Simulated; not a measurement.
# Zr(OH)2Cl2 (Cl2H2O2Zr): one molecule under many settings

How do the results and run time of Zr(OH)2Cl2 (Cl2H2O2Zr) respond when the settings are drawn wide?

Computed with an electronic-structure code, Gaussian basis. Level: the settings change from run to run.

## 1. The relaxed structure

The geometry comes from an earlier relaxation with r2SCAN-D4/def2-SVP; it is a stationary point, not always the lowest conformer. Zr takes a core potential in def2 sets; no spin-orbit term is included.

7 atoms, charge 0, spin multiplicity 1.

Atoms are counted from 1 here; the program's logs count them from 0.

Bond lengths: Zr1–O2 1.902 Å, Zr1–O4 1.902 Å, Zr1–Cl6 2.370 Å, Zr1–Cl7 2.370 Å, O2–H3 0.960 Å, O4–H5 0.960 Å. Angles: O2–Zr1–O4 110.4°, O2–Zr1–Cl6 108.9°, O2–Zr1–Cl7 108.9°, O4–Zr1–Cl6 108.9°, O4–Zr1–Cl7 108.9°, Cl6–Zr1–Cl7 110.7°, Zr1–O2–H3 173.7°, Zr1–O4–H5 173.7°.

## 2. B97/def2-SVPD

This run has atoms shaken by 0.03 Å, the search for lower states set to off.

File in.yaml:

```yaml
crystal:
  periodic: [false, false, false]
  atoms:
    - {symbol: Zr, position_ang: [-0.275578, 0.042662, -0.246688]}
    - {symbol: O, position_ang: [-0.372011, 0.158079, 1.681682]}
    - {symbol: H, position_ang: [-0.212128, 0.228722, 2.640420]}
    - {symbol: O, position_ang: [1.433082, -0.159782, -0.882049]}
    - {symbol: H, position_ang: [2.374844, -0.190264, -1.083101]}
    - {symbol: Cl, position_ang: [-1.325083, 1.894249, -1.151250]}
    - {symbol: Cl, position_ang: [-1.544735, -1.977091, -0.889399]}
basis:
  gaussian: {orbitals: def2-SVPD}
hamiltonian: {xc: {name: B97}}
scf: {lower_state_search: off}
output: {forces: true}
```

Launch:

```
dft run in.yaml --threads 4 --pin off --events-out ev --progress --plain --max-ram 3916MiB
```

The program printed, cut to the lines that bear on the results:

```text
Functional definition: B97
  name "B97"
  cite "Becke, J. Chem. Phys. 107, 8554 (1997) doi:10.1063/1.475007"
[...]
      + integral(e_c_pw_opposite_spin*poly(b97_u_opposite, cos0, cos1, cos2))
[...]
1409 factors; integrals over basis functions are off by at most 1.1e-3 eV
[...]
mean field -30445.22197263 eV, -1118.8412709816 hartree, gradient 4.1e-6 eV, S^2 0.000000; 0 other end points of the search recorded, 0 dependent functions left out
[...]
reference -30445.22200694 eV, -1118.8412722423 hartree; 32, 32 occupied and 118, 118 virtual orbitals, 1409 factors
Total energy: -30445.22200694 eV, -1118.8412722423 hartree
Atom 0 at    -0.275578     0.042662    -0.246688 Å, force    -2.644839    -1.572546     1.553051 eV/Å
Atom 1 at    -0.372011     0.158079     1.681682 Å, force     0.332823     0.129871     0.465289 eV/Å
Atom 2 at    -0.212128     0.228722     2.640420 Å, force    -0.150565    -0.077742    -0.930335 eV/Å
Atom 3 at     1.433082    -0.159782    -0.882049 Å, force     2.657829    -0.084391    -0.807927 eV/Å
Atom 4 at     2.374844    -0.190264    -1.083101 Å, force    -0.286115    -0.029406     0.007707 eV/Å
Atom 5 at    -1.325083     1.894249    -1.151250 Å, force    -0.378187     0.933427    -0.468614 eV/Å
Atom 6 at    -1.544735    -1.977091    -0.889399 Å, force     0.469053     0.700788     0.180830 eV/Å
Dipole moment:     0.859438     0.208900     0.407607 e Å
Checks for a lower state left out: stability, starts, cluster_reference, orbital_swaps, neighbouring_geometries, increment
```

Run time: 3.5 s. Hardware: 4 threads of Arm Neoverse V2, shared host.

Largest force 3.447 eV/Å, dipole 4.68 D.

## 3. revPBE/def2-SVPD

Options: a grid of angular degree 47.

File in.yaml:

```yaml
crystal:
  periodic: [false, false, false]
  atoms:
    - {symbol: Zr, position_ang: [-0.337154, -0.002520, -0.241998]}
    - {symbol: O, position_ang: [-0.362390, 0.171126, 1.651485]}
    - {symbol: H, position_ang: [-0.269928, 0.252568, 2.603328]}
    - {symbol: O, position_ang: [1.450332, -0.162912, -0.870679]}
    - {symbol: H, position_ang: [2.382491, -0.236698, -1.087064]}
    - {symbol: Cl, position_ang: [-1.320110, 1.928343, -1.203366]}
    - {symbol: Cl, position_ang: [-1.543233, -1.949896, -0.851715]}
basis:
  gaussian: {orbitals: def2-SVPD, final_grid: {core_spheres: 20, valence_spheres: 16, degree: 47}}
hamiltonian: {xc: {name: revPBE}}
scf: {omitted_lower_state_checks: [starts]}
output: {forces: true}
```

Same command.

The program printed, cut to the lines that bear on the results:

```text
Functional definition: revPBE
  name "revPBE"
  cite "Zhang & Yang, Phys. Rev. Lett. 80, 890 (1998) doi:10.1103/PhysRevLett.80.890"
  cite "Perdew, Burke & Ernzerhof, Phys. Rev. Lett. 77, 3865 (1996) doi:10.1103/PhysRevLett.77.3865"
[...]
1328 factors; their error is unknown
[...]
mean field -30445.36978144 eV, -1118.8467028552 hartree, gradient 3.1e-5 eV, S^2 0.000000; 0 other end points of the search recorded, 0 dependent functions left out
[...]
reference -30445.36984768 eV, -1118.8467052894 hartree; 32, 32 occupied and 118, 118 virtual orbitals, 1328 factors
Total energy: -30445.36984768 eV, -1118.8467052894 hartree
Atom 0 at    -0.337154    -0.002520    -0.241998 Å, force    -0.229344    -0.001764    -0.164565 eV/Å
Atom 1 at    -0.362390     0.171126     1.651485 Å, force    -0.040362     0.028326     0.290560 eV/Å
Atom 2 at    -0.269928     0.252568     2.603328 Å, force     0.034836     0.022847     0.273679 eV/Å
Atom 3 at     1.450332    -0.162912    -0.870679 Å, force     0.262643    -0.026614    -0.131056 eV/Å
Atom 4 at     2.382491    -0.236698    -1.087064 Å, force     0.270656    -0.020551    -0.054414 eV/Å
Atom 5 at    -1.320110     1.928343    -1.203366 Å, force    -0.133444     0.268603    -0.131893 eV/Å
Atom 6 at    -1.543233    -1.949896    -0.851715 Å, force    -0.164984    -0.270846    -0.082311 eV/Å
Dipole moment:     0.654248     0.004917     0.469583 e Å
Checks for a lower state left out: starts
```

Wall time 3.2 s (4 threads of Arm Neoverse V2, shared host).

Largest force 0.328 eV/Å, dipole 3.87 D.

## 4. B97/def2-mTZVP

in.yaml, as its differences from that of step 3:

```diff
@@ -11,4 +11,4 @@
 basis:
-  gaussian: {orbitals: def2-SVPD, final_grid: {core_spheres: 20, valence_spheres: 16, degree: 47}}
-hamiltonian: {xc: {name: revPBE}}
+  gaussian: {orbitals: def2-mTZVP}
+hamiltonian: {xc: {name: B97}}
 scf: {omitted_lower_state_checks: [starts]}
```

Launched as before.

The program printed, cut to the lines that bear on the results:

```text
Functional definition: B97
  name "B97"
  cite "Becke, J. Chem. Phys. 107, 8554 (1997) doi:10.1063/1.475007"
[...]
      + integral(e_c_pw_opposite_spin*poly(b97_u_opposite, cos0, cos1, cos2))
[...]
1253 factors; integrals over basis functions are off by at most 1.1e-3 eV
[...]
mean field -30457.44415795 eV, -1119.2904280076 hartree, gradient 5.0e-6 eV, S^2 0.000000; 0 other end points of the search recorded, 0 dependent functions left out
[...]
reference -30457.44420229 eV, -1119.2904296368 hartree; 32, 32 occupied and 99, 99 virtual orbitals, 1253 factors
Total energy: -30457.44420229 eV, -1119.2904296368 hartree
Atom 0 at    -0.337154    -0.002520    -0.241998 Å, force     0.030171     0.000177     0.021704 eV/Å
Atom 1 at    -0.362390     0.171126     1.651485 Å, force    -0.088815     0.033298     0.315481 eV/Å
Atom 2 at    -0.269928     0.252568     2.603328 Å, force     0.047190    -0.005484    -0.030267 eV/Å
Atom 3 at     1.450332    -0.162912    -0.870679 Å, force     0.270794    -0.031873    -0.184923 eV/Å
Atom 4 at     2.382491    -0.236698    -1.087064 Å, force    -0.013627     0.005730     0.054375 eV/Å
Atom 5 at    -1.320110     1.928343    -1.203366 Å, force    -0.111076     0.199263    -0.106685 eV/Å
Atom 6 at    -1.543233    -1.949896    -0.851715 Å, force    -0.134637    -0.201111    -0.069685 eV/Å
Dipole moment:     0.677332     0.005090     0.486151 e Å
Checks for a lower state left out: starts
```

It took 4.8 s on 4 threads of Arm Neoverse V2, shared host.

Largest force 0.329 eV/Å, dipole 4.00 D.

## 5. r2SCAN50/def2-SVPD

This run has unrestricted orbitals, atoms shaken by 0.15 Å, D3(BJ) dispersion, the search for lower states set to off.

File in.yaml:

```yaml
crystal:
  periodic: [false, false, false]
  atoms:
    - {symbol: Zr, position_ang: [-0.362119, 0.153568, -0.014718]}
    - {symbol: O, position_ang: [-0.527044, 0.070476, 1.595775]}
    - {symbol: H, position_ang: [-0.315533, 0.291654, 2.696572]}
    - {symbol: O, position_ang: [1.540727, -0.051601, -0.798787]}
    - {symbol: H, position_ang: [2.182350, -0.205414, -0.946130]}
    - {symbol: Cl, position_ang: [-1.311631, 2.191809, -1.227654]}
    - {symbol: Cl, position_ang: [-1.402819, -1.659803, -0.762524]}
basis:
  gaussian: {orbitals: def2-SVPD}
magnetization: {spin_polarized: true, initial_magnetization: 0}
hamiltonian: {xc: {name: r2SCAN50}, dispersion: d3bj}
scf: {lower_state_search: off}
```

Launched as before.

The program printed, cut to the lines that bear on the results:

```text
Warning: the engine holds no damping parameters fitted to this dispersion correction and functional, so the run takes those fitted to r2scan50 beside the three-body term, which d3bj leaves out (hamiltonian.dispersion, under Limitations)
Functional definition: r2SCAN50
  name "r2SCAN50"
  cite "Bursch, Neugebauer, Ehlert & Grimme, J. Chem. Phys. 156, 134105 (2022) doi:10.1063/5.0086040"
  cite "Furness, Kaplan, Ning, Perdew & Sun, J. Phys. Chem. Lett. 11, 8208 (2020) doi:10.1021/acs.jpclett.0c02405"
  cite "Furness, Kaplan, Ning, Perdew & Sun, J. Phys. Chem. Lett. 11, 9248 (2020) doi:10.1021/acs.jpclett.0c03077"
  parent r2scan
[...]
1503 factors; their error is unknown
[...]
mean field -30436.11140780 eV, -1118.5064638993 hartree, gradient 6.0e-6 eV, S^2 0.000000; 0 other end points of the search recorded, 0 dependent functions left out
reference -30436.11142577 eV, -1118.5064645598 hartree; 32, 32 occupied and 118, 118 virtual orbitals, 1503 factors
Total energy: -30436.18574913 eV, -1118.5091958928 hartree
Checks for a lower state left out: stability, starts, cluster_reference, orbital_swaps, neighbouring_geometries, increment
```

It took 4.7 s on 4 threads of Arm Neoverse V2, shared host.

⟨S²⟩ 0.000.

## 6. The runs in one table

```
             level  charge  multiplicity  geometry  functions  energy (eV)   time
     B97/def2-SVPD       0             1    shaken        150   -30445.222  3.5 s
  revPBE/def2-SVPD       0             1   relaxed        150   -30445.370  3.2 s
    B97/def2-mTZVP       0             1   relaxed        131   -30457.444  4.8 s
r2SCAN50/def2-SVPD       0             1    shaken        150   -30436.186  4.7 s
```

## 7. Outcome

```
                                         quantity                    value
                                             runs                        4
                                         quickest  revPBE/def2-SVPD, 3.2 s
                                          slowest    B97/def2-mTZVP, 4.8 s
spread of total energies, same state and geometry                  12.1 eV
                  dipole, same state and geometry           3.87 to 4.00 D
```

What this shows: The times lie within a factor of two. Total energies at one charge and spin differ by 12 eV between levels, so only differences within one level mean anything. At the r2SCAN-D4/def2-SVP geometry and in the same state, the sound runs without point charges leave forces up to 0.33 eV/Å (B97/def2-mTZVP), against 3.4 eV/Å where the atoms were moved.
